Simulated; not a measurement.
This script drives the program through its Python package.

Script `parh3_ecut.py`:
```python
# -*- coding: utf-8 -*-
import csv

import dft as az

lattice = az.Lattice.of(
    [4.037, 0.0, 0.0],
    [0.0, 4.037, 0.0],
    [0.0, 0.0, 4.037],
)
sites = [
    ("Pa", [0.0, 0.0, 0.0]),
    ("Rh", [0.0, 0.5, 0.5]),
    ("Rh", [0.5, 0.0, 0.5]),
    ("Rh", [0.5, 0.5, 0.0]),
]
system = az.Crystal(lattice=lattice)
for symbol, position in sites:
    system = system.atom(symbol, position)

model = (
    system.calculation()
    .functional("r2SCAN")
    .occupations("fermi_dirac", width=0.15)
    .kpoints(5)
)

rows = []
for value in [300, 400, 500, 600, 700, 800]:
    report = model.basis(value).run(threads=1, pin="off").report
    rows.append((value, report["free_energy_ev"] / len(report["lattice"]["sites"]), report["n_iterations"], report["n_pw"]))

with open("ecut.csv", "w", newline="") as handle:
    writer = csv.writer(handle)
    writer.writerow(["cutoff (eV)", "F/atom (eV)", "iterations", "plane waves"])
    writer.writerows([round(v, 5) if isinstance(v, float) else v for v in row] for row in rows)

for row in rows[:-1]:
    shift = 1000 * (row[1] - rows[-1][1])
    print(f"{row[0]}: {shift:+.2f} meV/atom" + ("  (within 1 meV)" if abs(shift) < 1 else ""))
```

It is started by `python parh3_ecut.py`. Estimate its wall time and peak memory on 1 thread of Intel(R) Xeon(R) Processor @ 2.30GHz (shared host).

It took about 55 s, with a peak of 0.73 GiB, for 6 runs of the engine.

Output of `python parh3_ecut.py`:
```text
DeckWarning: basis.ecutwfc = 300 eV is below the records' recommended 500 eV, and the density's cutoff is lower with it unless basis.ecutrho_ratio is high enough to keep the records' density cutoff: compare with a run at a higher cutoff
DeckWarning: basis.ecutwfc = 400 eV is below the records' recommended 500 eV, and the density's cutoff is lower with it unless basis.ecutrho_ratio is high enough to keep the records' density cutoff: compare with a run at a higher cutoff
300: +140.14 meV/atom
400: +4.17 meV/atom
500: +1.20 meV/atom
600: +0.62 meV/atom  (within 1 meV)
700: +0.25 meV/atom  (within 1 meV)
```
(Warnings from the package without file and line.)

File `ecut.csv` afterwards:
```csv
cutoff (eV),F/atom (eV),iterations,plane waves
300,-8226.66114,14,751
400,-8226.79711,14,1213
500,-8226.80008,14,1743
600,-8226.80066,14,2205
700,-8226.80103,14,2777
800,-8226.80128,14,3407
```

From 600 eV on it stays within 1 meV an atom of the value at 800 eV; the first row (300 eV) is off by 140.1 meV and the last but one by 0.25 meV. The energy falls steadily, as expected when plane waves are added. The last run costs about 3.1 times the first.

Caveats:
- Open f shells: without a Hubbard U, without spin-orbit coupling, without spin; the state reached hangs on the start and needn't be the lowest.
- The mesh is modest for a metal, so energies can be off by several to tens of meV an atom and pressures by half a GPa or more; differences at equal mesh fare better.
- A Fermi-Dirac width this large means warm electrons, whose thermal share enters the free energy.
- The structure is a deposited one; some such entries were measured under pressure or heat, so a shift against it needn't be the functional's error alone.
- Shifts are counted from the last row, which is itself no proven limit.
